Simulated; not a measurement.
**HBr₂ (doublet): correlated methods under varied settings at distance Br1–H2 along a hydrogen transfer = 1.488 Å**

What do other methods and options give for HBr₂ (doublet) at this geometry, and how long do they take?

Program: an electronic-structure code, Gaussian basis. Level of theory: the settings change from run to run. These are calculated values, not measurements.

18 further runs of the same task are left out: 18 that didn't finish.

**1. The geometry**

The geometry derives from fragments relaxed apart (PBE0/def2-TZVP) and kept rigid, so it is no stationary point. A hydrogen atom is moved between rigid fragments. No spin-orbit coupling is included. The filled d shell of Br may be among the frozen orbitals whatever the setting's name suggests; the logs give the count.

3 atoms, charge 0, spin multiplicity 2.

Atoms are counted from 1 here; the program's logs count them from 0.

Bond lengths: Br1–H2 1.488 Å.

**2. BCCD on UHF/cc-pVDZ**

The input, in.yaml:

```yaml
crystal:
  periodic: [false, false, false]
  atoms:
    - {symbol: Br, position_ang: [0.000000, 0.000000, -1.635667]}
    - {symbol: H, position_ang: [0.000000, 0.000000, -0.147667]}
    - {symbol: Br, position_ang: [0.000000, 0.000000, 1.783333]}
basis:
  gaussian: {orbitals: cc-pVDZ}
magnetization: {spin_polarized: true, initial_magnetization: 1}
correlation: {method: bccd, electrons: outside_noble_gas}
output: {forces: true}
```

The run is started by

```sh
$ dft run in.yaml --threads 1 --pin off --events-out ev --progress --plain --max-ram 2393MiB
```

Output, cut to the lines that bear on the results:

```text
Functional definition: HF
  name "HF"
  cite "Fock, Z. Phys. 61, 126 (1930) doi:10.1007/BF01340294"
  parent pbe
[...]
676 factors; integrals over basis functions are off by at most 1.3e-3 eV
[...]
mean field -140011.19946201 eV, -5145.3166772293 hartree, gradient 1.5e-6 eV, S^2 0.771030; 9 other end points of the search recorded, 0 dependent functions left out
determinant -140011.19946201 eV, -5145.3166772293 hartree, with singles and doubles -140018.16634806 eV, -5145.5727055691 hartree
determinant -140011.17493805 eV, -5145.3157759903 hartree, with singles and doubles -140018.07690278 eV, -5145.5694185158 hartree
determinant -140009.37705450 eV, -5145.2497049885 hartree, with singles and doubles -140016.29002457 eV, -5145.5037519527 hartree
determinant -140008.99594563 eV, -5145.2356994959 hartree, with singles and doubles -140016.51967314 eV, -5145.5121913821 hartree
determinant -140011.19946201 eV, -5145.3166772293 hartree, with singles and doubles -140018.16645660 eV, -5145.5727095581 hartree
determinant -140011.17493805 eV, -5145.3157759903 hartree, with singles and doubles -140018.07723711 eV, -5145.5694308024 hartree
28 core orbitals not correlated: weight in the atoms' cores, before any rotation towards them, 1.000 or more for the frozen orbitals, at most 0.000 for the correlated occupied ones
reference -140011.19946201 eV, -5145.3166772293 hartree; 8, 7 occupied and 23, 24 virtual orbitals, 676 factors
second order -6.17725463 eV of doubles, -0.00000000 eV of singles
cycle   1  -6.96294108 eV  change    4.1e-3 eV  update   2.7e-3
[...]
cycle  12  -6.96264768 eV  change    3.2e-8 eV  update   3.9e-8
[...]
Total energy: -140018.16210969 eV, -5145.5725498122 hartree
Atom 0 at     0.000000     0.000000    -1.635667 Å, force    -0.000000     0.000000     0.479739 eV/Å
Atom 1 at     0.000000     0.000000    -0.147667 Å, force     0.000000    -0.000000    -1.053218 eV/Å
Atom 2 at     0.000000     0.000000     1.783333 Å, force    -0.000000     0.000000     0.573479 eV/Å
Dipole moment:     0.000000    -0.000000     0.160629 e Å
```

Run time: 14 s. Hardware: 1 thread of Arm Neoverse V1, shared host.

From the report: ⟨S²⟩ of the determinant 0.771 (pure doublet: 0.75); correlation -6.9626 eV; largest double amplitude 0.06.

**3. CCSD on UHF/STO-3G**

in.yaml, as its differences from that of step 2:

```diff
@@ -7,5 +7,6 @@
 basis:
-  gaussian: {orbitals: cc-pVDZ}
+  gaussian: {orbitals: STO-3G}
 magnetization: {spin_polarized: true, initial_magnetization: 1}
-correlation: {method: bccd, electrons: outside_noble_gas}
+correlation: {method: ccsd, electrons: all, diis_vectors: 12}
+scf: {lower_state_search: off}
 output: {forces: true}
```

Launched as before.

Output, cut to the lines that bear on the results:

```text
Functional definition: HF
  name "HF"
  cite "Fock, Z. Phys. 61, 126 (1930) doi:10.1007/BF01340294"
  parent pbe
[...]
361 factors; integrals over basis functions are off by at most 1.6e-5 eV
[...]
mean field -138501.95186573 eV, -5089.8528510707 hartree, gradient 2.7e-6 eV, S^2 0.763495; 0 other end points of the search recorded, 0 dependent functions left out
reference -138501.95186573 eV, -5089.8528510707 hartree; 36, 35 occupied and 1, 2 virtual orbitals, 361 factors
second order -0.40495440 eV of doubles, -0.00000000 eV of singles
cycle   1  -0.52986861 eV  change   -1.2e-1 eV  update   3.3e-2
[...]
cycle  12  -0.62091478 eV  change    2.8e-8 eV  update   4.5e-8
[...]
Total energy: -138502.57278051 eV, -5089.8756692679 hartree
Atom 0 at     0.000000     0.000000    -1.635667 Å, force     0.000000     0.000000     0.095174 eV/Å
Atom 1 at     0.000000     0.000000    -0.147667 Å, force    -0.000000    -0.000000    -0.784184 eV/Å
Atom 2 at     0.000000     0.000000     1.783333 Å, force    -0.000000    -0.000000     0.689010 eV/Å
Dipole moment:    -0.000000    -0.000000     0.227214 e Å
Checks for a lower state left out: starts, cluster_reference, orbital_swaps, neighbouring_geometries, increment
```

Wall time 12 s (1 thread of Arm Neoverse V1, shared host); peak memory 0.28 GiB.

From the report: ⟨S²⟩ of the determinant 0.763 (pure doublet: 0.75); correlation -0.6209 eV; T1 0.002; largest double amplitude 0.09.

**4. CCSDT on ROHF/cc-pVDZ**

The input, in.yaml:

```yaml
crystal:
  periodic: [false, false, false]
  atoms:
    - {symbol: Br, position_ang: [0.000000, 0.000000, -1.635667]}
    - {symbol: H, position_ang: [0.000000, 0.000000, -0.147667]}
    - {symbol: Br, position_ang: [0.000000, 0.000000, 1.783333]}
basis:
  gaussian: {orbitals: cc-pVDZ}
magnetization: {spin_polarized: false, initial_magnetization: 1}
correlation: {method: ccsdt, electrons: outside_noble_gas}
```

The command is unchanged.

Output, cut to the lines that bear on the results:

```text
Functional definition: HF
  name "HF"
  cite "Fock, Z. Phys. 61, 126 (1930) doi:10.1007/BF01340294"
  parent pbe
[...]
1099 factors; integrals over basis functions are off by at most 2.1e-7 eV
[...]
mean field -140011.07740674 eV, -5145.3121917809 hartree, gradient 2.3e-6 eV, S^2 0.750000; 12 other end points of the search recorded, 0 dependent functions left out
[...]
determinant -140011.07740674 eV, -5145.3121917809 hartree, with singles and doubles -140018.07280948 eV, -5145.5692680898 hartree
determinant -140011.06145158 eV, -5145.3116054394 hartree, with singles and doubles -140018.16171806 eV, -5145.5725354199 hartree
determinant -140009.27704242 eV, -5145.2460296125 hartree, with singles and doubles -140016.27860097 eV, -5145.5033321431 hartree
determinant -140011.07740674 eV, -5145.3121917809 hartree, with singles and doubles -140018.07317663 eV, -5145.5692815825 hartree
determinant -140011.06145158 eV, -5145.3116054394 hartree, with singles and doubles -140018.16175852 eV, -5145.5725369067 hartree
28 core orbitals not correlated: weight in the atoms' cores, before any rotation towards them, 1.000 or more for the frozen orbitals, at most 0.000 for the correlated occupied ones
reference -140011.06145158 eV, -5145.3116054394 hartree; 8, 7 occupied and 23, 24 virtual orbitals, 1099 factors
second order -6.26030819 eV of doubles, -0.07374062 eV of singles
cycle   1  -6.91942148 eV  change   -5.8e-1 eV  update   5.9e-2
[...]
cycle  14  -7.22295094 eV  change   -6.6e-7 eV  update   4.8e-7
Total energy: -140018.28440252 eV, -5145.5770439907 hartree
```

It took 26 s on 1 thread of Arm Neoverse V1, shared host.

From the report: correlation -7.2230 eV; T1 0.017; largest double amplitude 0.07.

**5. All runs side by side**

Where basis and cores are those of an earlier UCCSDT(Q)/cc-pVDZ run (-140018.2981 eV), and the state is the same kind, the miss against it is given.

```
                level         correlated  functions   energy (eV)  from UCCSDT(Q) (meV)  time
  BCCD on UHF/cc-pVDZ  outside noble gas         59  -140018.1621                 136.0  14 s
   CCSD on UHF/STO-3G                all         37  -138502.5728                        12 s
CCSDT on ROHF/cc-pVDZ  outside noble gas         59  -140018.2844                  13.7  26 s
```

**6. What came out**

| quantity | value |
| --- | --- |
| runs | 3 |
| quickest | CCSD on UHF/STO-3G, 12 s |
| slowest | CCSDT on ROHF/cc-pVDZ, 26 s |

Total energies in different bases, with other cores or another treatment of relativity can't be set against each other. CCSDT on ROHF/cc-pVDZ took 2 times as long as CCSD on UHF/STO-3G; the jobs differ in more than the method. Among the correlated runs with a miss given, it spans +14 to +136 meV.
